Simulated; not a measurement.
# GaP: a line through a two-coordinate scan, part 2 of 2

One line of a two-coordinate grid on GaP (P6_3mc, No. 186; 4 atoms in the cell): equal normal strain along x, y and z is varied, at amplitude of mode 4 (77 cm⁻¹) = −0.057 Å.

DFT PBE, scalar-relativistic, plane waves, PAW. Earlier steps stand in the parts before.

## (7) The run at (−0.057 Å, 0.83 %)

Input file input.yaml:

```yaml
crystal:
  lattice:
    - [3.9137075054, 0.0, 0.0]
    - [-1.9568537527, 3.3893701227, 0.0]
    - [0.0, 0.0, 6.4473376849]
  atoms:
    - { symbol: Ga, position: [0.6519815887, 0.3333333333, 0.4999502686] }
    - { symbol: Ga, position: [0.3480184113, 0.6666666667, 0.9999502686] }
    - { symbol: P, position: [0.679807442, 0.3333333333, 0.8740497314] }
    - { symbol: P, position: [0.320192558, 0.6666666667, 0.3740497314] }
basis:
  ecutwfc: 420
kpoints:
  mp_grid: { grid: [9, 9, 4] }
hamiltonian:
  xc: pbe
  pseudopotentials: { kind: paw, paw: { folder: soft_1 } }
scf:
  occupations: { method: gaussian, width: 0.05 }
output:
  forces: true
  stress: true
  eigenvalues: true
```

On the command line:

```
> dft run input.yaml --threads 1 --pin off --max-ram 2048MiB --backend cpu --events-out ev --progress --plain --runs-dir out
```

What it wrote:

```text
[... 33 lines left out ...]
SCF 1 converged in 8 iterations: F = -9079.073156 eV  dr2 = 3.21e-8
SCF converged after 8 iterations
Free energy (F): -9079.073156 eV
Harris-Foulkes:  -9079.073156 eV  (|F-HF|=7.50e-8)
Internal energy: -9079.073156 eV  (E = F + TS)
E sigma→0 (E₀):  -9079.073156 eV
Fermi energy:    7.123761 eV
--- Per-component energies (eV) ---
  E_band       = -136.736116
  E_kinetic    = 358.308583
  E_local      = -3428.625509  (includes V_loc(G=0)·N_el)
  E_nonlocal   = -120.651252
  E_hartree    = 2058.931100
  E_xc         = -271.072531
  E_vxc        = -232.192071  (∫ρ·V_xc dr)
  E_paw        = -5100.465787  (= ΣΔE_a)
  E_vpaw       = -831.437428  (= ΣTr[D̂ρ^β])
  E_aug_tail   = -0.000444  (compensation charges beyond the density's cutoff)
  E_ewald      = -2575.497315
  E_smearing   = -0.000000  (= −TS)
  E_closure    = 0.000000  (closes the sum)
  Σ components = -9079.073156   (vs F -9079.073156, Δ=0.00e0)
--- Forces (eV/Å), atoms counted from 1 ---
  atom   1  Ga     0.08690356    -0.00266945     0.00314610
  atom   2  Ga    -0.08690356     0.00266945     0.00314610
  atom   3  P     -0.04255066    -0.00037240    -0.00315485
  atom   4  P      0.04255066     0.00037240    -0.00315485
  max |Σ_I F_I| component: 1.75e-5 eV/Å
--- Stress (GPa, compression-positive) ---
       -1.785201       0.146279       0.000000
        0.146279      -1.742162       0.000000
        0.000000       0.000000      -1.850772
  P = ⅓ Tr σ = -1.7927 GPa (-17.927 kbar)
--- Band table (eV; the first three rows and the last of 123) ---
  k-point 0: bands = ["-8.1187", "-8.0544", "-8.0499", "-8.0496", "-8.0389", "-8.0354", "-7.9801", "-7.9764", "-7.9636", "-7.9599", "-5.7001", "-3.8211", "0.0659", "5.3321", "5.3443", "6.3367", "6.4397", "6.5256", "7.7219", "7.8825", "10.0885", "10.2547"]
  k-point 1: bands = ["-8.1095", "-8.0640", "-8.0489", "-8.0479", "-8.0412", "-8.0379", "-7.9769", "-7.9741", "-7.9650", "-7.9626", "-5.5138", "-4.2557", "0.8523", "4.7153", "5.4672", "5.4832", "6.2418", "6.3049", "7.9130", "8.8455", "10.3180", "10.4292"]
  k-point 2: bands = ["-8.0870", "-8.0870", "-8.0456", "-8.0456", "-8.0432", "-8.0432", "-7.9695", "-7.9695", "-7.9690", "-7.9690", "-4.9853", "-4.9853", "2.6063", "2.6063", "5.8241", "5.8241", "5.8555", "5.8555", "8.4492", "8.4492", "10.8922", "10.8922"]
  k-point 122: bands = ["-8.1282", "-8.1282", "-8.0255", "-8.0255", "-8.0174", "-8.0174", "-7.9784", "-7.9784", "-7.9637", "-7.9637", "-3.6532", "-3.6532", "0.5211", "0.5211", "4.0111", "4.0111", "4.5911", "4.5911", "8.7173", "8.7173", "10.2200", "10.2200"]
```

Wall time 25 s (1 thread of Intel Xeon Platinum 8259CL at 2.50GHz (Skylake/Cascade Lake), shared host); peak memory 0.51 GiB.

That is 19 meV from the zero.

## (8) Point (−0.057 Å, 1.67 %)

input.yaml: that of step 7 with these lines changed.

```diff
@@ -2,5 +2,5 @@
   lattice:
-    - [3.9137075054, 0.0, 0.0]
-    - [-1.9568537527, 3.3893701227, 0.0]
-    - [0.0, 0.0, 6.4473376849]
+    - [3.9463120309, 0.0, 0.0]
+    - [-1.9731560154, 3.41760647, 0.0]
+    - [0.0, 0.0, 6.5010495133]
   atoms:
```

On the command line:

```
> dft run input.yaml --threads 1 --pin off --max-ram 2048MiB --backend cpu --events-out ev --progress --plain --runs-dir out
```

What it wrote:

```text
[... 33 lines left out ...]
SCF 1 converged in 8 iterations: F = -9079.038013 eV  dr2 = 3.15e-8
SCF converged after 8 iterations
Free energy (F): -9079.038013 eV
Harris-Foulkes:  -9079.038013 eV  (|F-HF|=7.68e-8)
Internal energy: -9079.038013 eV  (E = F + TS)
E sigma→0 (E₀):  -9079.038013 eV
Fermi energy:    6.797047 eV
--- Per-component energies (eV) ---
  E_band       = -145.443022
  E_kinetic    = 356.850034
  E_local      = -3461.203026  (includes V_loc(G=0)·N_el)
  E_nonlocal   = -120.898948
  E_hartree    = 2071.140510
  E_xc         = -270.361315
  E_vxc        = -231.243043  (∫ρ·V_xc dr)
  E_paw        = -5100.346351  (= ΣΔE_a)
  E_vpaw       = -831.230339  (= ΣTr[D̂ρ^β])
  E_aug_tail   = -0.000423  (compensation charges beyond the density's cutoff)
  E_ewald      = -2554.218494
  E_smearing   = -0.000000  (= −TS)
  E_closure    = 0.000000  (closes the sum)
  Σ components = -9079.038013   (vs F -9079.038013, Δ=0.00e0)
--- Forces (eV/Å), atoms counted from 1 ---
  atom   1  Ga     0.08636223    -0.00262021    -0.00486523
  atom   2  Ga    -0.08636223     0.00262021    -0.00486523
  atom   3  P     -0.04935259    -0.00039400     0.00485611
  atom   4  P      0.04935259     0.00039400     0.00485611
  max |Σ_I F_I| component: 1.82e-5 eV/Å
--- Stress (GPa, compression-positive) ---
       -3.385744       0.160515       0.000000
        0.160515      -3.342902       0.000000
        0.000000       0.000000      -3.455292
  P = ⅓ Tr σ = -3.3946 GPa (-33.946 kbar)
--- Band table (eV; the first three rows and the last of 123) ---
  k-point 0: bands = ["-8.3742", "-8.3167", "-8.3128", "-8.3119", "-8.3025", "-8.2989", "-8.2481", "-8.2444", "-8.2328", "-8.2295", "-5.8191", "-4.0150", "-0.0965", "5.0753", "5.0875", "6.0474", "6.1460", "6.2298", "7.3643", "7.3881", "9.8039", "9.9662"]
  k-point 1: bands = ["-8.3659", "-8.3251", "-8.3117", "-8.3103", "-8.3045", "-8.3011", "-8.2451", "-8.2423", "-8.2340", "-8.2320", "-5.6389", "-4.4275", "0.6598", "4.4207", "5.2064", "5.2225", "5.9554", "6.0174", "7.5520", "8.3954", "10.0293", "10.1388"]
  k-point 2: bands = ["-8.3456", "-8.3456", "-8.3086", "-8.3086", "-8.3060", "-8.3060", "-8.2383", "-8.2383", "-8.2377", "-8.2377", "-5.1283", "-5.1283", "2.3616", "2.3616", "5.5519", "5.5519", "5.5833", "5.5833", "8.0716", "8.0716", "10.5930", "10.5930"]
  k-point 122: bands = ["-8.3838", "-8.3838", "-8.2899", "-8.2899", "-8.2824", "-8.2824", "-8.2462", "-8.2462", "-8.2330", "-8.2330", "-3.8476", "-3.8476", "0.3211", "0.3211", "3.7964", "3.7964", "4.3580", "4.3580", "8.3866", "8.3866", "9.9272", "9.9272"]
```

It took 24 s on 1 thread of Intel Xeon Platinum 8259CL at 2.50GHz (Skylake/Cascade Lake), shared host; peak memory 0.5 GiB.

Energy on the map's scale: 54 meV.

## (9) Grid point (−0.057 Å, 2.50 %)

input.yaml: that of step 8 with these lines changed.

```diff
@@ -2,5 +2,5 @@
   lattice:
-    - [3.9463120309, 0.0, 0.0]
-    - [-1.9731560154, 3.41760647, 0.0]
-    - [0.0, 0.0, 6.5010495133]
+    - [3.9785284073, 0.0, 0.0]
+    - [-1.9892642036, 3.4455066704, 0.0]
+    - [0.0, 0.0, 6.5541219152]
   atoms:
```

On the command line:

```
> dft run input.yaml --threads 1 --pin off --max-ram 2048MiB --backend cpu --events-out ev --progress --plain --runs-dir out
```

What it wrote:

```text
Warning: RAYON_NUM_THREADS=1 ignored (pool sized by the plan → 1); use --threads N
Engine: dft, x86_64-unknown-linux-gnu
Pseudopotentials: kind: paw
Pseudopotential: Ga, paw, valence charge 13, recommended cutoff 420 eV (normal), <dir>
Pseudopotential: P, paw, valence charge 5, recommended cutoff 420 eV (normal), <dir>
Functional definition: PBE
  parameter kappa = 0.804
  parameter beta = 0.06672455060314922
  exchange = pbe_x(kappa = kappa, mu = beta*pi^2/3)
  correlation = pbe_c(beta = beta)
Crystal: 4 atoms, lattice volume = 89.844 Å³
Basis set: ecut = 420 eV, 1761 PW (Γ), exchange–correlation on 54×54×90 points (8 copies of the dense FFT grid, shifted against one another)
Bands: 22, of which v1, the nominal top of the filled ones, is band 18 counted from 1 (17 counted from 0)
Symmetry: 2 space group operations
Space group: P21 (ITA 4), of the structure as read, at distance tolerance 4.5e-5 Å
k-points: 123 of 324 (time reversal used)
Non-local potential: Ga, projectors of the file, l = 0: 2, l = 1: 2, l = 2: 3, l = 3: 1
Non-local potential: P, projectors of the file, l = 0: 2, l = 1: 2, l = 2: 1
PAW form: soft (Blöchl's): semilocal exchange-correlation on the pseudo side does not see the compensation charge
PAW one-centre angular grid: Ga, 590 points (default); XC on 64 Gauss nodes
PAW one-centre angular grid: P, 110 points (default); XC on 64 Gauss nodes
Initial density: superposition of atomic densities (chi_scale 0.1, normalization cell, long waves kept (reshape's long-wave potential 0.00 eV rms))
Initial wavefunctions: pseudopotential atomic-orbital guess
Functional: x = pbe(κ = 0.804, μ = 0.2195149727645171), c = pbe(β = 0.06672455060314922)
SCF iter   1: F=—  HF=-9079.235586 eV  |F-HF|=—  |Δ(HF+E_count)|=         —  Δρ=4.27e-2  dr2=1.29e0  ethr=3.10e-3  ⟨swp⟩=6.7  Hψ=14178  notcnv=0
preconditioner: auto → Resta (q_TF=auto, 2.343 Å⁻¹)  ε∞=4.1  [insulator: Δε(μ)=1.133 eV  Ē_g=13.389 eV  σ=0.050 eV  W_gap=1.00  n_scr=22 (ndim 8)  ℏωp=23.5 eV  f_vac=0.000  D(μ)=0.00/eV (n_scr^D=0)  ε∞_Penn≈4.1]
SCF iter   2: F=—  HF=-9079.023274 eV  |F-HF|=—  |Δ(HF+E_count)|=   2.12e-1  Δρ=2.41e-2  dr2=3.65e-1  ethr=3.10e-3  ⟨swp⟩=2.0  Hψ=4182  notcnv=0
SCF iter   3: F=—  HF=-9078.987810 eV  |F-HF|=—  |Δ(HF+E_count)|=   3.55e-2  Δρ=4.31e-3  dr2=2.12e-2  ethr=1.01e-3  ⟨swp⟩=3.0  Hψ=5415  notcnv=0
SCF iter   4: F=—  HF=-9078.981038 eV  |F-HF|=—  |Δ(HF+E_count)|=   6.77e-3  Δρ=1.97e-3  dr2=5.23e-3  ethr=5.89e-5  ⟨swp⟩=2.1  Hψ=5423  notcnv=0
SCF iter   5: F=—  HF=-9078.981093 eV  |F-HF|=—  |Δ(HF+E_count)|=   5.53e-5  Δρ=8.77e-4  dr2=9.20e-4  ethr=1.45e-5  ⟨swp⟩=2.0  Hψ=5116  notcnv=0
SCF iter   6: F=—  HF=-9078.982451 eV  |F-HF|=—  |Δ(HF+E_count)|=   1.36e-3  Δρ=1.15e-4  dr2=1.72e-5  ethr=2.55e-6  ⟨swp⟩=2.0  Hψ=3770  notcnv=0
SCF iter   7: F=—  HF=-9078.982512 eV  |F-HF|=—  |Δ(HF+E_count)|=   6.10e-5  Δρ=3.41e-5  dr2=1.18e-6  ethr=4.78e-8  ⟨swp⟩=2.1  Hψ=3765  notcnv=0
SCF iter   8: F=-9078.982517 eV  HF=-9078.982517 eV  |F-HF|=7.89e-8  |Δ(HF+E_count)|=   4.90e-6  Δρ=6.09e-6  dr2=3.17e-8  ethr=2.78e-10  ⟨swp⟩=6.3  Hψ=16128  notcnv=0
SCF 1 converged in 8 iterations: F = -9078.982517 eV  dr2 = 3.17e-8
SCF converged after 8 iterations
Free energy (F): -9078.982517 eV
Harris-Foulkes:  -9078.982517 eV  (|F-HF|=7.89e-8)
Internal energy: -9078.982517 eV  (E = F + TS)
E sigma→0 (E₀):  -9078.982517 eV
Fermi energy:    6.430848 eV
--- Per-component energies (eV) ---
  E_band       = -153.818098
  E_kinetic    = 355.472297
  E_local      = -3492.931268  (includes V_loc(G=0)·N_el)
  E_nonlocal   = -121.152592
  E_hartree    = 2083.043859
  E_xc         = -269.688008
  E_vxc        = -230.341906  (∫ρ·V_xc dr)
  E_paw        = -5100.190838  (= ΣΔE_a)
  E_vpaw       = -830.955038  (= ΣTr[D̂ρ^β])
  E_aug_tail   = -0.000413  (compensation charges beyond the density's cutoff)
  E_ewald      = -2533.535554
  E_smearing   = -0.000000  (= −TS)
  E_closure    = 0.000000  (closes the sum)
  Σ components = -9078.982517   (vs F -9078.982517, Δ=0.00e0)
--- Forces (eV/Å), atoms counted from 1 ---
  atom   1  Ga     0.08560639    -0.00257694    -0.01211691
  atom   2  Ga    -0.08560639     0.00257694    -0.01211691
  atom   3  P     -0.05546103    -0.00041516     0.01210816
  atom   4  P      0.05546103     0.00041516     0.01210816
  max |Σ_I F_I| component: 1.75e-5 eV/Å
--- Stress (GPa, compression-positive) ---
       -4.774673       0.172779       0.000000
        0.172779      -4.732133       0.000000
        0.000000       0.000000      -4.845752
  P = ⅓ Tr σ = -4.7842 GPa (-47.842 kbar)
--- Band table (eV; the first three rows and the last of 123) ---
  k-point 0: bands = ["-8.6215", "-8.5698", "-8.5664", "-8.5651", "-8.5568", "-8.5531", "-8.5065", "-8.5029", "-8.4923", "-8.4894", "-5.9335", "-4.2004", "-0.2529", "4.8302", "4.8424", "5.7713", "5.8657", "5.9476", "6.9141", "7.0218", "9.5306", "9.6892"]
  k-point 1: bands = ["-8.6139", "-8.5773", "-8.5655", "-8.5636", "-8.5587", "-8.5552", "-8.5038", "-8.5009", "-8.4935", "-8.4917", "-5.7590", "-4.5923", "0.4747", "4.1361", "4.9575", "4.9736", "5.6820", "5.7430", "7.2060", "7.9643", "9.7520", "9.8598"]
  k-point 2: bands = ["-8.5956", "-8.5956", "-8.5626", "-8.5626", "-8.5597", "-8.5597", "-8.4976", "-8.4976", "-8.4968", "-8.4968", "-5.2655", "-5.2655", "2.1260", "2.1260", "5.2921", "5.2921", "5.3234", "5.3234", "7.7082", "7.7082", "10.3053", "10.3053"]
  k-point 122: bands = ["-8.6309", "-8.6309", "-8.5451", "-8.5451", "-8.5380", "-8.5380", "-8.5045", "-8.5045", "-8.4926", "-8.4926", "-4.0342", "-4.0342", "0.1293", "0.1293", "3.5913", "3.5913", "4.1354", "4.1354", "8.0678", "8.0678", "9.6460", "9.6460"]
```

Run time: 24 s. Hardware: 1 thread of Intel Xeon Platinum 8259CL at 2.50GHz (Skylake/Cascade Lake), shared host; peak memory 0.51 GiB.

On the map this point reads 109 meV.

## (10) Changed: xc rpbe, preconditioner kerker_dos, accuracy high, ecutwfc left out

input.yaml: that of step 9 with these lines changed.

```diff
@@ -10,4 +10,2 @@
     - { symbol: P, position: [0.320192558, 0.6666666667, 0.3740497314] }
-basis:
-  ecutwfc: 420
 kpoints:
@@ -15,3 +13,3 @@
 hamiltonian:
-  xc: pbe
+  xc: rpbe
   pseudopotentials: { kind: paw, paw: { folder: soft_1 } }
@@ -19,5 +17,7 @@
   occupations: { method: gaussian, width: 0.05 }
+  mixing: { preconditioner: kerker_dos }
 output:
   forces: true
+  eigenvalues: true
   stress: true
-  eigenvalues: true
+accuracy: high
```

On the command line:

```
> dft run input.yaml --threads 1 --pin off --max-ram 2048MiB --backend cpu --events-out ev --progress --plain --runs-dir out
```

What it wrote:

```text
Warning: RAYON_NUM_THREADS=1 ignored (pool sized by the plan → 1); use --threads N
Engine: dft, x86_64-unknown-linux-gnu
Pseudopotentials: kind: paw
Pseudopotential: Ga, paw, valence charge 13, recommended cutoff 420 eV (normal), <dir>
Pseudopotential: P, paw, valence charge 5, recommended cutoff 420 eV (normal), <dir>
Functional definition: RPBE
  parameter kappa = 0.804
  parameter beta = 0.06672455060314922
  exchange = rpbe_x(kappa = kappa, mu = beta*pi^2/3)
  correlation = pbe_c(beta = beta)
Crystal: 4 atoms, lattice volume = 89.844 Å³
Basis set: ecut = 420 eV, 1761 PW (Γ), exchange–correlation on 64×64×100 points (8 copies of the dense FFT grid, shifted against one another)
Bands: 22, of which v1, the nominal top of the filled ones, is band 18 counted from 1 (17 counted from 0)
Symmetry: 2 space group operations
Space group: P21 (ITA 4), of the structure as read, at distance tolerance 4.5e-5 Å
k-points: 123 of 324 (time reversal used)
Non-local potential: Ga, projectors of the file, l = 0: 2, l = 1: 2, l = 2: 3, l = 3: 1
Non-local potential: P, projectors of the file, l = 0: 2, l = 1: 2, l = 2: 1
PAW form: soft (Blöchl's): semilocal exchange-correlation on the pseudo side does not see the compensation charge
PAW frozen core: Ga, regenerated for the run's functional, and the local potential with it (the file was generated under x = pbe(κ = 0.804, μ = 0.2195149727645171), c = pbe(β = 0.06672455060314922))
PAW frozen core: P, regenerated for the run's functional, and the local potential with it (the file was generated under x = pbe(κ = 0.804, μ = 0.2195149727645171), c = pbe(β = 0.06672455060314922))
PAW one-centre angular grid: Ga, 590 points (default); XC on 64 Gauss nodes
PAW one-centre angular grid: P, 110 points (default); XC on 64 Gauss nodes
Initial density: superposition of atomic densities (chi_scale 0.1, normalization cell, long waves kept (reshape's long-wave potential 0.00 eV rms))
Initial wavefunctions: pseudopotential atomic-orbital guess
Functional: x = rpbe, c = pbe(β = 0.06672455060314922)
SCF iter   1: F=—  HF=-9096.939097 eV  |F-HF|=—  |Δ(HF+E_count)|=         —  Δρ=4.46e-2  dr2=1.36e0  ethr=3.10e-3  ⟨swp⟩=6.7  Hψ=14177  notcnv=0
SCF iter   2: F=—  HF=-9096.732808 eV  |F-HF|=—  |Δ(HF+E_count)|=   2.06e-1  Δρ=2.08e-2  dr2=2.10e-1  ethr=3.10e-3  ⟨swp⟩=2.3  Hψ=4792  notcnv=0
SCF iter   3: F=—  HF=-9096.740156 eV  |F-HF|=—  |Δ(HF+E_count)|=   7.35e-3  Δρ=5.71e-3  dr2=3.04e-2  ethr=5.83e-4  ⟨swp⟩=3.0  Hψ=5415  notcnv=0
SCF iter   4: F=—  HF=-9096.735510 eV  |F-HF|=—  |Δ(HF+E_count)|=   4.65e-3  Δρ=1.83e-3  dr2=1.44e-3  ethr=8.45e-5  ⟨swp⟩=2.1  Hψ=5427  notcnv=0
SCF iter   5: F=—  HF=-9096.734893 eV  |F-HF|=—  |Δ(HF+E_count)|=   6.17e-4  Δρ=3.66e-4  dr2=6.51e-5  ethr=3.99e-6  ⟨swp⟩=2.0  Hψ=4888  notcnv=0
SCF iter   6: F=—  HF=-9096.735074 eV  |F-HF|=—  |Δ(HF+E_count)|=   1.81e-4  Δρ=6.10e-5  dr2=2.07e-6  ethr=1.81e-7  ⟨swp⟩=3.0  Hψ=5419  notcnv=0
iter 7 met the thresholds in force, and the SCF goes on for the forces or the stress (scf.convergence.dr2_threshold)
SCF iter   7: F=-9096.735077 eV  HF=-9096.735077 eV  |F-HF|=1.32e-7  |Δ(HF+E_count)|=   2.96e-6  Δρ=1.01e-5  dr2=9.46e-8  ethr=2.78e-10  ⟨swp⟩=6.4  Hψ=15837  notcnv=0
SCF iter   8: F=—  HF=-9096.735077 eV  |F-HF|=—  |Δ(HF+E_count)|=   1.83e-7  Δρ=2.87e-6  dr2=1.26e-8  ethr=2.63e-10  ⟨swp⟩=3.0  Hψ=5683  notcnv=0
SCF iter   9: F=—  HF=-9096.735077 eV  |F-HF|=—  |Δ(HF+E_count)|=   1.87e-8  Δρ=4.59e-7  dr2=1.88e-10  ethr=3.49e-11  ⟨swp⟩=2.9  Hψ=5308  notcnv=0
SCF iter  10: F=-9096.735077 eV  HF=-9096.735077 eV  |F-HF|=5.46e-11  |Δ(HF+E_count)|=  7.37e-10  Δρ=1.23e-7  dr2=1.41e-11  ethr=1.00e-12  ⟨swp⟩=6.0  Hψ=11328  notcnv=0
SCF 1 converged in 10 iterations: F = -9096.735077 eV  dr2 = 1.41e-11
SCF converged after 10 iterations
Free energy (F): -9096.735077 eV
Harris-Foulkes:  -9096.735077 eV  (|F-HF|=5.46e-11)
Internal energy: -9096.735077 eV  (E = F + TS)
E sigma→0 (E₀):  -9096.735077 eV
Fermi energy:    6.592165 eV
--- Per-component energies (eV) ---
  E_band       = -149.445146
  E_kinetic    = 355.454408
  E_local      = -3491.947423  (includes V_loc(G=0)·N_el)
  E_nonlocal   = -122.656752
  E_hartree    = 2084.098232
  E_xc         = -270.169074
  E_vxc        = -229.902828  (∫ρ·V_xc dr)
  E_paw        = -5117.669273  (= ΣΔE_a)
  E_vpaw       = -828.588607  (= ΣTr[D̂ρ^β])
  E_aug_tail   = -0.000405  (compensation charges beyond the density's cutoff)
  E_ewald      = -2533.535554
  E_core_change = -0.309237  (= ΣΔE_core)
  E_smearing   = -0.000000  (= −TS)
  E_closure    = 0.000000  (closes the sum)
  Σ components = -9096.735077   (vs F -9096.735077, Δ=0.00e0)
--- Forces (eV/Å), atoms counted from 1 ---
  atom   1  Ga     0.08517947    -0.00262010    -0.01029790
  atom   2  Ga    -0.08517947     0.00262010    -0.01029790
  atom   3  P     -0.05513130    -0.00048683     0.01029822
  atom   4  P      0.05513130     0.00048683     0.01029822
  max |Σ_I F_I| component: 6.40e-7 eV/Å
--- Stress (GPa, compression-positive) ---
       -2.971367       0.175520       0.000000
        0.175520      -2.929359       0.000000
        0.000000       0.000000      -3.085467
  P = ⅓ Tr σ = -2.9954 GPa (-29.954 kbar)
--- Band table (eV; the first three rows and the last of 123) ---
  k-point 0: bands = ["-8.5012", "-8.4494", "-8.4464", "-8.4446", "-8.4367", "-8.4327", "-8.3863", "-8.3824", "-8.3719", "-8.3691", "-5.8073", "-4.0825", "-0.1065", "4.9328", "4.9448", "5.8712", "5.9631", "6.0450", "7.1394", "7.2181", "9.6744", "9.8326"]
  k-point 1: bands = ["-8.4937", "-8.4569", "-8.4454", "-8.4431", "-8.4386", "-8.4347", "-8.3836", "-8.3805", "-8.3731", "-8.3715", "-5.6332", "-4.4711", "0.6177", "4.2709", "5.0595", "5.0755", "5.7805", "5.8416", "7.4012", "8.1561", "9.8946", "10.0023"]
  k-point 2: bands = ["-8.4753", "-8.4753", "-8.4424", "-8.4424", "-8.4392", "-8.4392", "-8.3773", "-8.3773", "-8.3764", "-8.3764", "-5.1411", "-5.1411", "2.2651", "2.2651", "5.3927", "5.3927", "5.4240", "5.4240", "7.8995", "7.8995", "10.4451", "10.4451"]
  k-point 122: bands = ["-8.5109", "-8.5109", "-8.4246", "-8.4246", "-8.4175", "-8.4175", "-8.3841", "-8.3841", "-8.3723", "-8.3723", "-3.9162", "-3.9162", "0.2708", "0.2708", "3.7118", "3.7118", "4.2472", "4.2472", "8.2543", "8.2543", "9.8190", "9.8190"]
```

It took 31 s on 1 thread of Intel Xeon Platinum 8259CL at 2.50GHz (Skylake/Cascade Lake), shared host; peak memory 0.52 GiB.

```csv
run,ending,energy change,pressure (GPa),gap (eV),force (eV/Å),cycles,time
step 9,converged,-,-4.8,0.97,0.09,8,24 s
variant,converged,not comparable,-3.0,1.09,0.09,10,31 s
```

After a change of functional the difference of the totals has no physical meaning; the pressure goes from -4.8 to -3.0 GPa and the gap on the mesh goes from 0.97 to 1.09 eV. The accuracy level changed too.

## (11) Results

The summary covers parts 1 to 2.

| equal normal strain along x, y and z (%) | step | energy (meV) | slope (meV per %) | pressure (GPa) | band gap on the k-mesh (eV) | largest force on an atom (eV/Å) |
| --- | --- | --- | --- | --- | --- | --- |
| −2.50 | 3 | 129 | −103 | 6.9 | 1.43 | 0.096 |
| −1.67 | 4 | 60 | −66 | 4.3 | 1.38 | 0.092 |
| −0.83 | 5 | 20 | −31 | 2.0 | 1.32 | 0.090 |
| 0.00 | 6 | 7 | 0 | 0.0 | 1.26 | 0.088 |
| 0.83 | 7 | 19 | 28 | −1.8 | 1.20 | 0.087 |
| 1.67 | 8 | 54 | 55 | −3.4 | 1.13 | 0.087 |
| 2.50 | 9 | 109 | 79 | −4.8 | 0.97 | 0.086 |

Energies count from the relaxed high-symmetry cell. Slopes come from the forces (and the stress, where the cell changes), not from differences of energies.

```csv
run,outcome
"step 10, run with xc rpbe, preconditioner kerker_dos, accuracy high, ecutwfc left out (against step 9)",converged; the pressure goes from -4.8 to -3.0 GPa; the gap on the mesh goes from 0.97 to 1.09 eV
```

**Reading.** Along the line the energy is lowest at 0.00 %, 7 meV from the zero. Energies and slopes round the minimum, fitted together, put the minimum at 0.000 %, with a curvature of about 36 meV per %². The highest point computed, at −2.50 %, lies 123 meV above the lowest. This is one cut through a surface in two coordinates; the map's lowest point lies off it. A rigid map gives upper bounds: relaxing the other coordinates can only lower a point.

These are semilocal Kohn-Sham gaps, which aren't the measured quantity. Such gaps usually fall short of the measured ones.
